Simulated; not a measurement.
# BiCl3: a trial structure relaxed

Where does BiCl3 go from the start given, structure listed in a database for this formula (Pnma, No. 62)?

Method: DFT PBE, scalar-relativistic, plane waves, PAW.

### 1 The starting structure

Symmetry: Pnma, No. 62, orthorhombic system. Conventional cell: a = 7.709 Å, b = 8.870 Å, c = 6.399 Å, α = 90.00°, β = 90.00°, γ = 90.00°. Around Bi (site symmetry m) lie 3 Cl at 2.51 to 2.60 Å. Cl (site symmetry 1) has 1 Bi at 2.60 Å as nearest neighbours. Around Cl (site symmetry m) lie 1 Bi at 2.51 Å.

As a file:

```cif
data_structure
_symmetry_space_group_name_H-M 'Pnma'
_symmetry_Int_Tables_number 62
_cell_length_a 7.7094
_cell_length_b 8.8705
_cell_length_c 6.3986
_cell_angle_alpha 90.000
_cell_angle_beta 90.000
_cell_angle_gamma 90.000
_cell_volume 437.57
loop_
_atom_site_label
_atom_site_type_symbol
_atom_site_symmetry_multiplicity
_atom_site_Wyckoff_symbol
_atom_site_fract_x
_atom_site_fract_y
_atom_site_fract_z
_atom_site_occupancy
Bi1 Bi 4 c 0.56137 0.75000 0.50899 1
Cl1 Cl 8 d 0.32738 0.93833 0.64037 1
Cl2 Cl 4 c 0.05294 0.25000 0.64220 1
```

### 2 Probe: one point at the start

input.yaml reads:

```yaml
crystal:
  lattice:
    - [7.70941014, 0.0, 0.0]
    - [0.0, 8.87048265, 0.0]
    - [0.0, 0.0, 6.39857488]
  atoms:
    - { symbol: Bi, position: [0.56136593, 0.75, 0.50898753] }
    - { symbol: Bi, position: [0.43863407, 0.25, 0.49101247] }
    - { symbol: Bi, position: [0.06136593, 0.75, 0.99101247] }
    - { symbol: Bi, position: [0.93863407, 0.25, 0.00898753] }
    - { symbol: Cl, position: [0.32737975, 0.93833067, 0.64036762] }
    - { symbol: Cl, position: [0.67262025, 0.43833067, 0.35963238] }
    - { symbol: Cl, position: [0.82737975, 0.93833067, 0.85963238] }
    - { symbol: Cl, position: [0.17262025, 0.43833067, 0.14036762] }
    - { symbol: Cl, position: [0.05294394, 0.25, 0.64219702] }
    - { symbol: Cl, position: [0.94705606, 0.75, 0.35780298] }
    - { symbol: Cl, position: [0.55294394, 0.25, 0.85780298] }
    - { symbol: Cl, position: [0.44705606, 0.75, 0.14219702] }
    - { symbol: Cl, position: [0.17262025, 0.06166933, 0.14036762] }
    - { symbol: Cl, position: [0.82737975, 0.56166933, 0.85963238] }
    - { symbol: Cl, position: [0.67262025, 0.06166933, 0.35963238] }
    - { symbol: Cl, position: [0.32737975, 0.56166933, 0.64036762] }
basis:
  ecutwfc: 420
kpoints:
  mp_grid: { grid: [4, 2, 4] }
hamiltonian:
  xc: pbe
scf:
  occupations: { method: gaussian, width: 0.1 }
  lower_state_search: "off"
output:
  forces: true
  stress: true
  eigenvalues: true
```

The run is started by

```console
$ dft run input.yaml --threads 1 --pin off --max-ram 2560MiB --backend cpu --events-out ev --progress --plain --runs-dir out
```

Output, shortened:

```text
[...]
SCF converged after 6 iterations
Free energy (F): -62555.153070 eV
[...]
E sigma→0 (E₀):  -62555.153070 eV
Fermi energy:    5.050688 eV
[...]
--- Forces (eV/Å), atoms counted from 1 ---
  atom   1  Bi     0.14252378     0.00000000     0.03411954
  atom   2  Bi    -0.14252378    -0.00000000    -0.03411954
  atom   3  Bi     0.14252378     0.00000000    -0.03411954
  atom   4  Bi    -0.14252378     0.00000000     0.03411954
  atom   5  Cl    -0.07490204     0.02973962     0.05049507
  atom   6  Cl     0.07490204     0.02973962    -0.05049507
  atom   7  Cl    -0.07490204     0.02973962    -0.05049507
  atom   8  Cl     0.07490204     0.02973962     0.05049507
[...]
--- Stress (GPa, compression-positive) ---
        1.500350      -0.000000       0.000000
       -0.000000       1.445916      -0.000000
        0.000000      -0.000000       1.628503
  P = ⅓ Tr σ = 1.5249 GPa (15.249 kbar)
--- Band table (eV; the first three rows and the last of 18) ---
[...]
```

Run time: 21 s. Hardware: 1 thread of Intel Xeon 6975P-C (Granite Rapids), shared host; peak memory 0.95 GiB.

Read-out: pressure 1.5 GPa, largest force 0.15 eV/Å, gap on this mesh 3.37 eV. The gap decides the next run's mesh: 4×4×4 points and a smearing of 0.02 eV.

[end of part 1 of 3]
